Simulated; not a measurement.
**CdSiO3: a trial structure relaxed**

Aim: relax a trial structure of CdSiO3 and see where it ends.

Method: DFT PBE, scalar-relativistic, plane waves, PAW.

## 1. The structure to begin with

The structure is trigonal, space group R3 (No. 146). Conventional cell: a = 5.784 Å, b = 5.784 Å, c = 6.843 Å, α = 90.00°, β = 90.00°, γ = 120.00°. Cd (site symmetry 3) has 6 O at 1.61 to 2.46 Å and 1 Si at 2.71 Å in its first shell of neighbours. Around Si (site symmetry 3) lie 6 O at 2.31 to 2.75 Å and 1 Cd at 2.71 Å. O (site symmetry 1) is surrounded by 1 Cd at 1.61 Å.

As a file:

```xyz
5
Lattice="2.8918 1.6696 2.2810 -2.8918 1.6696 2.2810 0.0000 -3.3392 2.2810" Properties=species:S:1:pos:R:3 pbc="T T T"
Cd    0.0000    0.0000    6.5237
Si    0.0000    0.0000    3.8123
O    -1.2660   -0.5109    5.6786
O     0.1905    1.3518    5.6786
O     1.0755   -0.8409    5.6786
```

Recipe of the guess: KAuBr3 type (Pm-3m) distorted into a subgroup (R3, No. 146). The dimensions are guesses.

## 2. The guess as it stands, on a coarse mesh

File input.yaml:

```yaml
crystal:
  lattice:
    - [2.89184576, 1.66960793, 2.2809947]
    - [-2.89184576, 1.66960793, 2.2809947]
    - [0.0, -3.33921586, 2.2809947]
  atoms:
    - { symbol: Cd, position: [0.95333892, 0.95333892, 0.95333892] }
    - { symbol: Si, position: [0.55711545, 0.55711545, 0.55711545] }
    - { symbol: O, position: [0.55995761, 0.99773274, 0.93185528] }
    - { symbol: O, position: [0.99773274, 0.93185528, 0.55995761] }
    - { symbol: O, position: [0.93185528, 0.55995761, 0.99773274] }
basis:
  ecutwfc: 420
kpoints:
  mp_grid: { grid: [6, 6, 6] }
hamiltonian:
  xc: pbe
scf:
  occupations: { method: gaussian, width: 0.1 }
  lower_state_search: "off"
output:
  forces: true
  stress: true
  eigenvalues: true
```

Launch:

```console
$ dft run input.yaml --threads 1 --pin off --max-ram 2560MiB --backend cpu --events-out ev --progress --plain --runs-dir out
```

The log of the run, cut to the lines that bear on the results:

```text
[...]
SCF converged after 7 iterations
Free energy (F): -10575.174861 eV
[...]
E sigma→0 (E₀):  -10575.171957 eV
Entropy (-TS):   -0.005806 eV (-1.161 meV/atom)
Fermi energy:    8.267131 eV
[...]
--- Forces (eV/Å), atoms counted from 1 ---
  atom   1  Cd     0.00000000    -0.00000000    31.63476275
  atom   2  Si     0.00000000     0.00000000     1.96927088
  atom   3  O    -14.92355640    -6.37107125   -11.20131758
  atom   4  O      1.94426865    16.10971458   -11.20131758
  atom   5  O     12.97928775    -9.73864333   -11.20131758
[...]
--- Stress (GPa, compression-positive) ---
       73.966035       0.000001       0.000000
       -0.000001      73.966035      -0.000000
        0.000000      -0.000000      53.122848
  P = ⅓ Tr σ = 67.0183 GPa (670.183 kbar)
--- Band table (eV; the first three rows and the last of 40) ---
  k-point 0: bands = ["-95.4313", "-56.6120", "-56.6120", "-56.5700", "-11.9446", "-11.3323", "-11.3323", "-2.3691", "-2.1401", "-2.1401", "-0.4520", "-0.4520", "2.3045", "2.8463", "3.4137", "3.4137", "6.0012", "6.1325", "6.1325", "6.1593", "7.5788", "7.5788", "11.7508", "11.7508", [...]
[...]
```

It took 11 s on 1 thread of Intel Xeon at 2.50GHz (Skylake/Cascade Lake), shared host; peak memory 0.39 GiB.

The probe gives pressure 67.0 GPa, largest force 31.63 eV/Å, gap on this mesh none (metal). A cheap, loose relaxation comes first.

## 3. Spin check on a coarse mesh

input.yaml, as its differences from that of step 2:

```diff
@@ -8,5 +8,5 @@
     - { symbol: Si, position: [0.55711545, 0.55711545, 0.55711545] }
-    - { symbol: O, position: [0.55995761, 0.99773274, 0.93185528] }
-    - { symbol: O, position: [0.99773274, 0.93185528, 0.55995761] }
-    - { symbol: O, position: [0.93185528, 0.55995761, 0.99773274] }
+    - { symbol: O, position: [0.55995761, 0.99773274, 0.93185528], spin: 1.0 }
+    - { symbol: O, position: [0.99773274, 0.93185528, 0.55995761], spin: 1.0 }
+    - { symbol: O, position: [0.93185528, 0.55995761, 0.99773274], spin: 1.0 }
 basis:
@@ -24 +24,4 @@
   eigenvalues: true
+  populations: true
+magnetization:
+  spin_polarized: true
```

Launch:

```console
$ dft run input.yaml --threads 1 --pin off --max-ram 2560MiB --backend cpu --events-out ev --progress --plain --runs-dir out
```

The log of the run, cut to the lines that bear on the results:

```text
[...]
SCF converged after 17 iterations
Magnetization: 0.0000 μB (21.0000 up, 21.0000 down)
Absolute magnetization: 0.0000 μB (∫|ρ↑−ρ↓|, with the PAW one-centre terms)
Spin contamination: 0.0000 ħ² per cell (⟨S²⟩ above its minimum at these occupations)
[...]
        0.000000      73.966501      -0.000000
        0.000000      -0.000000      53.123267
  P = ⅓ Tr σ = 67.0188 GPa (670.188 kbar)
--- Band table (eV; the first three rows and the last of 80) ---
[... band rows left out ...]
[...]
--- Löwdin populations: 5 sites ---
  site symbol       q [e]    m [muB]
     0     Cd     17.9053     0.0000
     1     Si      3.2876     0.0000
     2      O      6.8325     0.0000
     3      O      6.8325     0.0000
     4      O      6.8325     0.0000
  spilling = 0.007370 (of n_electrons = 42.000000)
```

It took 56 s on 1 thread of Intel Xeon at 2.50GHz (Skylake/Cascade Lake), shared host; peak memory 0.46 GiB.

Per atom:

```tsv
atom	Löwdin electrons
Cd1	17.91
Si2	3.29
O3	6.83
O4	6.83
O5	6.83
```

The Löwdin counts miss 0.31 of the 42 electrons, which the atomic orbitals do not span, so they are no charges.

The same cell is solved with trial moments on O. The largest site moment that stays is 0.00 μB and the cell's total 0.00 μB. The workflow keeps spin only above 0.25 μB on a site, so the next run goes without spin.

(Continued in part 2 of 3.)
